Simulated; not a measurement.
# C10H11ClOZr: a spread of methods and bases, part 2 of 2

Gaussian basis; the settings change from run to run. The steps go on from the part before.

### Step 7. BHLYP/x2c-TZVPPall

File in.yaml:

```yaml
crystal:
  periodic: [false, false, false]
  atoms:
    - {symbol: O, position_ang: [-1.149794, -0.154793, -2.056944]}
    - {symbol: Zr, position_ang: [-0.370786, 0.359440, -0.316302]}
    - {symbol: Cl, position_ang: [-1.396292, 2.545832, 0.012221]}
    - {symbol: C, position_ang: [-1.832409, -1.590214, 0.424791]}
    - {symbol: C, position_ang: [-2.348395, -0.452043, 1.066171]}
    - {symbol: C, position_ang: [-1.377133, 0.006553, 1.987966]}
    - {symbol: C, position_ang: [-0.261721, -0.840119, 1.902538]}
    - {symbol: C, position_ang: [-0.531112, -1.821176, 0.915374]}
    - {symbol: C, position_ang: [2.051862, -0.318775, -0.251135]}
    - {symbol: C, position_ang: [1.987577, 0.959823, 0.352663]}
    - {symbol: C, position_ang: [1.637149, 1.890323, -0.645434]}
    - {symbol: C, position_ang: [1.467332, 1.192099, -1.856092]}
    - {symbol: C, position_ang: [1.730485, -0.172090, -1.614553]}
    - {symbol: H, position_ang: [-2.040145, -0.484439, -2.177799]}
    - {symbol: H, position_ang: [-2.324651, -2.171834, -0.340105]}
    - {symbol: H, position_ang: [-3.304444, 0.012799, 0.878609]}
    - {symbol: H, position_ang: [-1.469952, 0.879225, 2.615779]}
    - {symbol: H, position_ang: [0.646663, -0.755097, 2.479636]}
    - {symbol: H, position_ang: [0.125337, -2.624691, 0.616562]}
    - {symbol: H, position_ang: [2.314781, -1.241435, 0.243712]}
    - {symbol: H, position_ang: [2.178076, 1.186390, 1.391480]}
    - {symbol: H, position_ang: [1.475885, 2.946027, -0.496043]}
    - {symbol: H, position_ang: [1.141195, 1.615905, -2.793513]}
    - {symbol: H, position_ang: [1.650483, -0.967740, -2.339584]}
basis:
  gaussian: {orbitals: x2c-TZVPPall}
hamiltonian: {xc: {name: BHLYP}}
output: {forces: true}
```

The run is started by

```sh
$ dft run in.yaml --threads 11 --pin off --events-out ev --progress --plain --max-ram 166912MiB --backend cuda --devices 0, --max-vram 75GiB
```

What it wrote (excerpt; [...] marks lines left out):

```text
Functional definition: BHLYP
  name "BHLYP"
  cite "Becke, J. Chem. Phys. 98, 1372 (1993) doi:10.1063/1.464304"
  cite "Becke, Phys. Rev. A 38, 3098 (1988) doi:10.1103/PhysRevA.38.3098"
  cite "Lee, Yang & Parr, Phys. Rev. B 37, 785 (1988) doi:10.1103/PhysRevB.37.785"
[...]
4047 factors; their error is unknown
[...]
mean field -123083.67710220 eV, -4523.2417043932 hartree, gradient 4.5e-5 eV, S^2 0.000000; 0 other end points of the search recorded, 0 dependent functions left out
[...]
reference -123083.67737397 eV, -4523.2417143804 hartree; 68, 68 occupied and 548, 548 virtual orbitals, 4047 factors
Total energy: -123083.67737397 eV, -4523.2417143804 hartree
Relativity: scalar
Atom 0 at    -1.149794    -0.154793    -2.056944 Å, force    -0.609401    -0.225625    -0.055428 eV/Å
Atom 1 at    -0.370786     0.359440    -0.316302 Å, force    -0.060257     0.017181    -0.196307 eV/Å
[...]
Atom 14 at    -2.324651    -2.171834    -0.340105 Å, force     0.166914     0.205434     0.257633 eV/Å
Atom 15 at    -3.304444     0.012799     0.878609 Å, force     0.319924    -0.165291     0.066550 eV/Å
Atom 16 at    -1.469952     0.879225     2.615779 Å, force     0.030465    -0.306803    -0.206659 eV/Å
Atom 17 at     0.646663    -0.755097     2.479636 Å, force    -0.318157    -0.032905    -0.189236 eV/Å
Atom 18 at     0.125337    -2.624691     0.616562 Å, force    -0.229884     0.263795     0.111415 eV/Å
Atom 19 at     2.314781    -1.241435     0.243712 Å, force    -0.081402     0.318542    -0.174727 eV/Å
Atom 20 at     2.178076     1.186390     1.391480 Å, force    -0.043845    -0.073901    -0.354700 eV/Å
Atom 21 at     1.475885     2.946027    -0.496043 Å, force     0.063599    -0.368705    -0.054629 eV/Å
Atom 22 at     1.141195     1.615905    -2.793513 Å, force     0.117696    -0.142471     0.314229 eV/Å
Atom 23 at     1.650483    -0.967740    -2.339584 Å, force     0.034080     0.270546     0.243710 eV/Å
Dipole moment:     0.243072    -0.695050     0.246366 e Å
```

It took 4 s on 1 × H100 with 11 threads of AMD EPYC 7R13, shared host; peak host memory 1.7 GiB.

Largest force 0.652 eV/Å, dipole 3.73 D.

### Step 8. PBE/def2-SVP

Options: D3(BJ) with three-body dispersion.

in.yaml, as its differences from that of step 7:

```diff
@@ -28,4 +28,4 @@
 basis:
-  gaussian: {orbitals: x2c-TZVPPall}
-hamiltonian: {xc: {name: BHLYP}}
+  gaussian: {orbitals: def2-SVP}
+hamiltonian: {xc: {name: PBE}, dispersion: d3bjatm}
 output: {forces: true}
```

The run is started by

```sh
$ dft run in.yaml --threads 11 --pin off --events-out ev --progress --plain --max-ram 166912MiB --backend cpu
```

What it wrote (excerpt; [...] marks lines left out):

```text
Functional definition: PBE
  name "PBE"
  cite "Perdew, Burke & Ernzerhof, Phys. Rev. Lett. 77, 3865 (1996) doi:10.1103/PhysRevLett.77.3865"
  parent pbe
[...]
2834 factors; their error is unknown
[...]
mean field -26371.05441002 eV, -969.1183746254 hartree, gradient 3.9e-5 eV, S^2 0.000000; 0 other end points of the search recorded, 0 dependent functions left out
[...]
reference -26371.05451212 eV, -969.1183783777 hartree; 54, 54 occupied and 204, 204 virtual orbitals, 2834 factors
Total energy: -26371.95830670 eV, -969.1515922160 hartree
Atom 0 at    -1.149794    -0.154793    -2.056944 Å, force     0.622784     0.194102    -0.151619 eV/Å
Atom 1 at    -0.370786     0.359440    -0.316302 Å, force     0.035159     0.056888     0.135090 eV/Å
Atom 2 at    -1.396292     2.545832     0.012221 Å, force    -0.043969     0.090214     0.007037 eV/Å
[...]
Atom 14 at    -2.324651    -2.171834    -0.340105 Å, force    -0.297631    -0.351615    -0.426057 eV/Å
Atom 15 at    -3.304444     0.012799     0.878609 Å, force    -0.558618     0.258667    -0.095518 eV/Å
Atom 16 at    -1.469952     0.879225     2.615779 Å, force    -0.066957     0.488882     0.383455 eV/Å
Atom 17 at     0.646663    -0.755097     2.479636 Å, force     0.514072     0.037536     0.348351 eV/Å
Atom 18 at     0.125337    -2.624691     0.616562 Å, force     0.371541    -0.471643    -0.163819 eV/Å
Atom 19 at     2.314781    -1.241435     0.243712 Å, force     0.171712    -0.529290     0.279871 eV/Å
Atom 20 at     2.178076     1.186390     1.391480 Å, force     0.123313     0.133752     0.595603 eV/Å
Atom 21 at     1.475885     2.946027    -0.496043 Å, force    -0.074268     0.619543     0.079243 eV/Å
Atom 22 at     1.141195     1.615905    -2.793513 Å, force    -0.171384     0.250615    -0.544941 eV/Å
Atom 23 at     1.650483    -0.967740    -2.339584 Å, force    -0.018015    -0.455658    -0.423509 eV/Å
Dipole moment:     0.160700    -0.629213     0.176205 e Å
```

Wall time 2.5 s (11 threads of AMD EPYC 7R13, shared host); peak memory 0.6 GiB.

Largest force 0.777 eV/Å, dipole 3.23 D.

### Step 9. B97/def2-mTZVP

Options: charge +1, multiplicity 2, atoms shaken by 0.03 Å, relativity set to none.

File in.yaml:

```yaml
crystal:
  periodic: [false, false, false]
  atoms:
    - {symbol: O, position_ang: [-1.119857, -0.203136, -2.021419]}
    - {symbol: Zr, position_ang: [-0.382324, 0.364654, -0.303916]}
    - {symbol: Cl, position_ang: [-1.388495, 2.551317, -0.010537]}
    - {symbol: C, position_ang: [-1.855857, -1.542338, 0.407816]}
    - {symbol: C, position_ang: [-2.361453, -0.451109, 1.097239]}
    - {symbol: C, position_ang: [-1.432519, 0.008283, 2.001736]}
    - {symbol: C, position_ang: [-0.254130, -0.830563, 1.883074]}
    - {symbol: C, position_ang: [-0.519180, -1.808895, 0.903672]}
    - {symbol: C, position_ang: [2.075337, -0.287889, -0.254747]}
    - {symbol: C, position_ang: [1.984058, 0.941486, 0.345749]}
    - {symbol: C, position_ang: [1.613007, 1.849531, -0.632190]}
    - {symbol: C, position_ang: [1.505210, 1.198324, -1.848237]}
    - {symbol: C, position_ang: [1.726796, -0.168904, -1.585222]}
    - {symbol: H, position_ang: [-2.079643, -0.446011, -2.161943]}
    - {symbol: H, position_ang: [-2.303794, -2.153041, -0.366116]}
    - {symbol: H, position_ang: [-3.312063, 0.022066, 0.870830]}
    - {symbol: H, position_ang: [-1.414570, 0.928996, 2.572397]}
    - {symbol: H, position_ang: [0.677744, -0.780528, 2.524570]}
    - {symbol: H, position_ang: [0.087616, -2.680420, 0.606210]}
    - {symbol: H, position_ang: [2.324413, -1.225299, 0.246390]}
    - {symbol: H, position_ang: [2.175313, 1.192175, 1.416875]}
    - {symbol: H, position_ang: [1.448564, 2.960340, -0.454588]}
    - {symbol: H, position_ang: [1.105863, 1.637389, -2.814763]}
    - {symbol: H, position_ang: [1.615867, -0.859419, -2.317644]}
basis:
  gaussian: {orbitals: def2-mTZVP}
total_charge: 1
magnetization: {spin_polarized: true, initial_magnetization: 1}
hamiltonian: {xc: {name: B97}, pseudopotentials: {relativity: none}}
output: {forces: true}
```

The run is started by

```sh
$ dft run in.yaml --threads 11 --pin off --events-out ev --progress --plain --max-ram 166912MiB --backend cuda --devices 0, --max-vram 75GiB
```

What it wrote (excerpt; [...] marks lines left out):

```text
Functional definition: B97
  name "B97"
  cite "Becke, J. Chem. Phys. 107, 8554 (1997) doi:10.1063/1.475007"
[...]
      + integral(e_c_pw_opposite_spin*poly(b97_u_opposite, cos0, cos1, cos2))
2936 factors; integrals over basis functions are off by at most 1.1e-3 eV
[...]
mean field -26393.31587954 eV, -969.9364685411 hartree, gradient 5.1e-7 eV, S^2 0.758522; 6 other end points of the search recorded, 0 dependent functions left out
[...]
reference -26393.31592406 eV, -969.9364701772 hartree; 54, 53 occupied and 248, 249 virtual orbitals, 2936 factors
Total energy: -26393.31592406 eV, -969.9364701772 hartree
Atom 0 at    -1.119857    -0.203136    -2.021419 Å, force    -1.742026    -0.347167    -0.488130 eV/Å
Atom 1 at    -0.382324     0.364654    -0.303916 Å, force    -0.741858     0.497244    -0.451981 eV/Å
[...]
Atom 14 at    -2.303794    -2.153041    -0.366116 Å, force    -0.267258     0.171998     0.149533 eV/Å
Atom 15 at    -3.312063     0.022066     0.870830 Å, force    -0.022210    -0.087546     0.246616 eV/Å
Atom 16 at    -1.414570     0.928996     2.572397 Å, force    -0.473167    -0.203989     0.137372 eV/Å
Atom 17 at     0.677744    -0.780528     2.524570 Å, force    -1.364280     0.005345    -0.812368 eV/Å
Atom 18 at     0.087616    -2.680420     0.606210 Å, force    -0.296542     0.646437     0.251320 eV/Å
Atom 19 at     2.324413    -1.225299     0.246390 Å, force     0.159311     0.311702    -0.201192 eV/Å
Atom 20 at     2.175313     1.192175     1.416875 Å, force    -0.068111    -0.282670    -1.115994 eV/Å
Atom 21 at     1.448564     2.960340    -0.454588 Å, force     0.386188    -1.631405    -0.328442 eV/Å
Atom 22 at     1.105863     1.637389    -2.814763 Å, force     0.816415    -0.588626     1.282987 eV/Å
Atom 23 at     1.615867    -0.859419    -2.317644 Å, force    -0.050714    -2.393275    -1.824838 eV/Å
Dipole moment:     0.349493    -0.635207     0.203865 e Å
```

Run time: 9.5 s. Hardware: 1 × H100 with 11 threads of AMD EPYC 7R13, shared host; peak host memory 1.4 GiB.

Largest force 4.853 eV/Å, ⟨S²⟩ 0.759.

### Step 10. RPA/cc-pVTZ-DK

This run has atoms shaken by 0.15 Å, relativity set to scalar.

File in.yaml:

```yaml
crystal:
  periodic: [false, false, false]
  atoms:
    - {symbol: O, position_ang: [-1.195981, -0.285504, -2.175541]}
    - {symbol: Zr, position_ang: [-0.399006, 0.140567, -0.268533]}
    - {symbol: Cl, position_ang: [-1.458739, 2.499112, 0.119196]}
    - {symbol: C, position_ang: [-2.027410, -1.619965, 0.358406]}
    - {symbol: C, position_ang: [-2.173123, -0.734978, 1.133351]}
    - {symbol: C, position_ang: [-1.461371, 0.126414, 1.973096]}
    - {symbol: C, position_ang: [-0.370313, -0.654978, 2.009988]}
    - {symbol: C, position_ang: [-0.697956, -1.626152, 1.218182]}
    - {symbol: C, position_ang: [1.955111, -0.333938, -0.091449]}
    - {symbol: C, position_ang: [1.706091, 1.143522, 0.320338]}
    - {symbol: C, position_ang: [1.812705, 1.877638, -0.506979]}
    - {symbol: C, position_ang: [1.521673, 1.141908, -1.687063]}
    - {symbol: C, position_ang: [1.863259, -0.297119, -1.594779]}
    - {symbol: H, position_ang: [-2.234421, -0.147262, -2.212480]}
    - {symbol: H, position_ang: [-2.230841, -1.978264, -0.534218]}
    - {symbol: H, position_ang: [-3.492052, 0.072674, 0.851307]}
    - {symbol: H, position_ang: [-1.616342, 0.704947, 2.732858]}
    - {symbol: H, position_ang: [0.419226, -1.028707, 2.704652]}
    - {symbol: H, position_ang: [-0.055633, -2.519625, 0.557943]}
    - {symbol: H, position_ang: [2.420401, -1.086560, 0.285652]}
    - {symbol: H, position_ang: [2.117836, 1.118652, 1.413489]}
    - {symbol: H, position_ang: [1.439345, 2.920537, -0.719056]}
    - {symbol: H, position_ang: [1.184221, 1.743859, -3.054334]}
    - {symbol: H, position_ang: [1.578290, -1.010235, -2.799686]}
basis:
  gaussian: {orbitals: cc-pVTZ-DK}
hamiltonian: {xc: {name: HSE06}, pseudopotentials: {relativity: scalar}}
correlation: {method: rpa}
```

Launched as before.

What it wrote (excerpt; [...] marks lines left out):

```text
Functional definition: HSE06
  name "HSE06"
  cite "Heyd, Scuseria & Ernzerhof, J. Chem. Phys. 118, 8207 (2003) doi:10.1063/1.1564060"
  cite "Krukau, Vydrov, Izmaylov & Scuseria, J. Chem. Phys. 125, 224106 (2006) doi:10.1063/1.2404663"
  cite "Heyd & Scuseria, J. Chem. Phys. 120, 7274 (2004) doi:10.1063/1.1668634"
  cite "Ernzerhof & Perdew, J. Chem. Phys. 109, 3313 (1998) doi:10.1063/1.476928"
  cite "Perdew, Burke & Ernzerhof, Phys. Rev. Lett. 77, 3865 (1996) doi:10.1103/PhysRevLett.77.3865"
  parent pbe
[...]
  # The whole range is PBE's own exchange, as in plane waves. The composition of these papers is wPBEh.
[...]
3525 factors; integrals over basis functions are off by at most 9.8e-4 eV
197 factors; integrals over basis functions are off by at most 2.5e-7 eV
[...]
mean field -123042.54177262 eV, -4521.7300089133 hartree, gradient 2.7e-6 eV, S^2 0.000000; 0 other end points of the search recorded, 0 dependent functions left out
30 core orbitals not correlated: weight in the atoms' cores, before any rotation towards them, 1.000 or more for the frozen orbitals, at most 0.000 for the correlated occupied ones
reference -122907.78051419 eV, -4516.7776240108 hartree; 38, 38 occupied and 527, 527 virtual orbitals, 3525 factors
Total energy: -123005.92581565 eV, -4520.3843973139 hartree
Relativity: scalar
```

It took 9.5 s on 1 × H100 with 11 threads of AMD EPYC 7R13, shared host; peak host memory 4.5 GiB.

### Step 11. All runs side by side

```tsv
level	charge	multiplicity	geometry	functions	energy (eV)	time
revPBE0/def2-TZVPP	-1	2	relaxed	593	-26404.235	7.5 s
B3LYP5/def2-mTZVPP	0	1	shaken	329	-26388.952	6.5 s
CAM-B3LYP/def2-SVP	0	1	shaken, point charge	258	-26374.194	5.5 s
HSE06/def2-TZVPD	0	1	scaled	595	-26359.176	3.8 s
wB97/cc-pVTZ-DK	0	1	relaxed	595	-123095.253	5.5 s
BHLYP/x2c-TZVPPall	0	1	relaxed	616	-123083.677	4 s
PBE/def2-SVP	0	1	relaxed	258	-26371.958	2.5 s
B97/def2-mTZVP	1	2	shaken	302	-26393.316	9.5 s
RPA/cc-pVTZ-DK	0	1	shaken	595	-123005.926	9.5 s
```

### Step 12. What came out

What follows sums up all 2 parts.

| quantity | value |
| --- | --- |
| runs | 9 |
| quickest | PBE/def2-SVP, 2.5 s |
| slowest | RPA/cc-pVTZ-DK, 9.5 s |
| spread of total energies, same state and geometry | 96723.3 eV |
| dipole, same state and geometry | 3.23 to 3.73 D |

In words: RPA/cc-pVTZ-DK took 4 times as long as PBE/def2-SVP. The jobs differ in tasks and options as well as level. The totals spread over 96723 eV; they can't be compared across methods or bases. Some of these runs are scalar-relativistic and others not, which shifts the totals of all-electron atoms past neon by eV; core potentials, where a basis has them, take the core out of the total altogether. At the PBE0-D4/def2-TZVP geometry and in the same state, runs without warnings or point charges leave forces up to 0.78 eV/Å (PBE/def2-SVP), against 30.6 eV/Å where the atoms were moved.
